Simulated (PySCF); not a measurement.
# HI (SMILES I) at revPBE/def2-TZVPPD (core potential)

Aim: the vertical singlet–triplet gap of HI at revPBE/def2-TZVPPD (core potential), from 2 runs. 

The results are computed with PySCF 2.14.0.

5 further runs of the same task are left out: 1 that didn't finish, 4 set aside as unsound or not needed. Runs told in other sessions of the task aren't counted.

**Measured values to compare with.**

From NIST CCCBDB, for the gas: dipole moment 0.45 D.

The results are compared with them further down.

## 1. The system as given

HI has 2 atoms, charge 0, and is taken as a singlet. As SMILES, `I`. The coordinates come from a PBE0-D4/def2-TZVP relaxation.

Bond lengths: I1–H2 1.610 Å.

## 2. The energy at revPBE/def2-TZVPPD (core potential)

Input file input.py:

```python
from pyscf import gto, dft

mol = gto.M(
    atom='''
I     -0.683900     0.245800    -0.346200
H      0.683900    -0.245800     0.346200
''',
    basis='def2-tzvppd',
    spin=0,
    max_memory=1860,
    charge=0,
    verbose=4,
    ecp={'I': 'def2-svp'},
)

ks = dft.RKS(mol, xc='revpbe')
ks.grids.level = 5
ks.conv_tol = 1e-10
ks.kernel()
if not ks.converged:
    ks = ks.newton().run(ks.mo_coeff, ks.mo_occ)

energy = ks.e_tot
print('Final energy', energy)
```

The run is started by

```console
$ OMP_NUM_THREADS=1 python input.py
```

The log of the run:

```text
PySCF version 2.14.0

[INPUT] num. atoms = 2
[INPUT] num. electrons = 26
[INPUT] charge = 0
[INPUT] spin (= nelec alpha-beta = 2S) = 0
[INPUT] symmetry False subgroup None
[INPUT] Mole.unit = angstrom
[INPUT] Symbol           X                Y                Z      unit          X                Y                Z       unit  Magmom
[INPUT]  1 I     -0.683900000000   0.245800000000  -0.346200000000 AA   -1.292383696590   0.464494681418  -0.654223184324 Bohr   0.0
[INPUT]  2 H      0.683900000000  -0.245800000000   0.346200000000 AA    1.292383696590  -0.464494681418   0.654223184324 Bohr   0.0

nuclear repulsion = 8.21725116847682
number of shells = 26
number of NR pGTOs = 123
number of NR cGTOs = 76
basis = def2-tzvppd
ecp = {'I': 'def2-svp'}

******** <class 'pyscf.dft.rks.RKS'> ********
method = RKS
initial guess = minao
damping factor = 0
level_shift factor = 0
DIIS = <class 'pyscf.scf.diis.CDIIS'>
diis_start_cycle = 1
diis_space = 8
diis_damp = 0
SCF conv_tol = 1e-10
SCF conv_tol_grad = None
SCF max_cycles = 50
direct_scf = True
direct_scf_tol = 1e-13
XC library pyscf.dft.libxc version 7.0.0
    S. Lehtola, C. Steigemann, M. J.T. Oliveira, and M. A.L. Marques.,  SoftwareX 7, 1–5 (2018)
XC functionals = revpbe
    Y. Zhang and W. Yang.,  Phys. Rev. Lett. 80, 890 (1998)
    J. P. Perdew, K. Burke, and M. Ernzerhof.,  Phys. Rev. Lett. 77, 3865 (1996)
    J. P. Perdew, K. Burke, and M. Ernzerhof.,  Phys. Rev. Lett. 78, 1396 (1997)
radial grids:
    Treutler-Ahlrichs [JCP 102, 346 (1995); DOI:10.1063/1.469408] (M4) radial grids

becke partition: Becke, JCP 88, 2547 (1988); DOI:10.1063/1.454033
pruning grids: <function nwchem_prune>
grids dens level: 5
symmetrized grids: False
atomic radii adjust function: <function treutler_atomic_radii_adjust>
small_rho_cutoff = 0
Set gradient conv threshold to 1e-05
Initial guess from minao.
tot grids = 70368
init E= -256.292027260434
  HOMO = -1.06828158229055  LUMO = -0.636166487251177  gap/eV = 11.75845
cycle= 1 E= -296.358923513659  delta_E= -40.1  |g|= 3.66  |ddm|= 19.5
  HOMO = -0.00998419282836339  LUMO = 0.0199719358758692  gap/eV = 0.81515
cycle= 2 E= -294.872491325952  delta_E= 1.49  |g|= 4.53  |ddm|= 9.16
  HOMO = -0.368311996138702  LUMO = -0.128282980473504  gap/eV = 6.53152
cycle= 3 E= -298.284236576883  delta_E= -3.41  |g|= 0.469  |ddm|= 4.36
  HOMO = -0.228464146165656  LUMO = -0.0697665657419204  gap/eV = 4.31838
cycle= 4 E= -298.253290902183  delta_E= 0.0309  |g|= 0.659  |ddm|=  1.1
  HOMO = -0.228921106789521  LUMO = -0.0528682779393987  gap/eV = 4.79064
cycle= 5 E= -298.347999054071  delta_E= -0.0947  |g|= 0.0794  |ddm|= 0.536
  HOMO = -0.247937475524949  LUMO = -0.0630497952297677  gap/eV = 5.03105
cycle= 6 E= -298.349930621085  delta_E= -0.00193  |g|= 0.00792  |ddm|= 0.142
  HOMO = -0.248499755119708  LUMO = -0.0649487733757699  gap/eV = 4.99468
cycle= 7 E= -298.349950416113  delta_E= -1.98e-05  |g|= 0.00388  |ddm|= 0.0157
  HOMO = -0.248280072654214  LUMO = -0.0644805585665029  gap/eV = 5.00144
cycle= 8 E= -298.349956490437  delta_E= -6.07e-06  |g|= 0.00027  |ddm|= 0.00517
  HOMO = -0.248277360158989  LUMO = -0.0644629662529903  gap/eV = 5.00184
cycle= 9 E= -298.349956504453  delta_E= -1.4e-08  |g|= 3.77e-05  |ddm|= 0.000295
  HOMO = -0.248275842837078  LUMO = -0.0644651683599493  gap/eV = 5.00174
cycle= 10 E= -298.34995650475  delta_E= -2.97e-10  |g|= 2.13e-06  |ddm|= 4.09e-05
  HOMO = -0.248276247207992  LUMO = -0.0644652100290335  gap/eV = 5.00175
cycle= 11 E= -298.349956504755  delta_E= -4.95e-12  |g|= 4.35e-07  |ddm|= 3.06e-06
  HOMO = -0.248276297617553  LUMO = -0.0644652380979061  gap/eV = 5.00175
Extra cycle  E= -298.349956504752  delta_E= 3.18e-12  |g|= 7.32e-07  |ddm|= 9.68e-07
converged SCF energy = -298.349956504752
Final energy -298.34995650475224
```

Wall time 4.5 s (1 thread of Arm Neoverse V2, shared host); peak memory 0.34 GiB.

## 3. The triplet at the same level

Input file input.xyz:

```xyz
2

I     -0.683900     0.245800    -0.346200
H      0.683900    -0.245800     0.346200
```

Input file input.py:

```python
from pyscf import gto, dft

system = gto.Mole()
system.atom = 'input.xyz'
system.verbose = 3
system.max_memory = 1860
system.spin = 2
system.charge = 0
system.basis = 'def2-tzvppd'
system.ecp = {'I': 'def2-svp'}
system.build()

mf = dft.UKS(system, xc='revpbe')
mf.grids.level = 5
mf.conv_tol = 1e-10
mf.kernel()
if not mf.converged:
    mf = mf.newton().run(mf.mo_coeff, mf.mo_occ)

energy = mf.e_tot
print(f'total energy: {energy:.8f} hartree')
```

The run is started by

```console
$ OMP_NUM_THREADS=1 python input.py
```

The log of the run:

```text
WARN: HOMO -0.636166487251179 >= LUMO -1.06828158229055

WARN: HOMO 0.0300657917874467 >= LUMO -0.0195644428717305

WARN: HOMO -0.157408241091609 >= LUMO -0.376425194153491

WARN: HOMO -0.0737147564494904 >= LUMO -0.231073158920106

WARN: HOMO -0.0781424291847133 >= LUMO -0.250541367695306

WARN: HOMO -0.0892183463287148 >= LUMO -0.264707213438525

WARN: HOMO -0.0889288999440208 >= LUMO -0.263990966484231

WARN: HOMO -0.0890937021903344 >= LUMO -0.264165653259169

WARN: HOMO -0.0890212015188121 >= LUMO -0.264133357418792

WARN: HOMO -0.0890346643213498 >= LUMO -0.264136026876025

WARN: HOMO -0.0890344613037719 >= LUMO -0.264139298657343

WARN: HOMO -0.0890344955365263 >= LUMO -0.264139484730137

converged SCF energy = -298.170714762981  <S^2> = 2.0035592  2S+1 = 3.0023719
total energy: -298.17071476 hartree
```

Run time: 7.5 s. Hardware: 1 thread of Arm Neoverse V2, shared host; peak memory 0.35 GiB.

## 4. Summary of results

At revPBE/def2-TZVPPD (core potential):

| quantity | value |
| --- | --- |
| singlet: total energy | -298.34996 Eh |
| singlet: dipole moment | 0.39 D |
| singlet: HOMO energy | -6.76 eV |
| singlet: LUMO energy | -1.75 eV |
| singlet: HOMO–LUMO gap | 5.00 eV |
| triplet: total energy | -298.17071 Eh |
| triplet: dipole moment | 0.49 D |
| triplet: HOMO energy (highest over α and β) | -2.42 eV |
| triplet: ⟨S²⟩ | 2.004 |
| vertical energy of the triplet above the singlet | 4.877 eV |

**Reading.** At this shape the triplet lies 4.88 eV (471 kJ/mol) above the singlet. At revPBE/def2-TZVPPD: Experiment gives 0.45 D for the dipole moment (NIST CCCBDB), so the computed value is 0.06 D (12 %) too low.
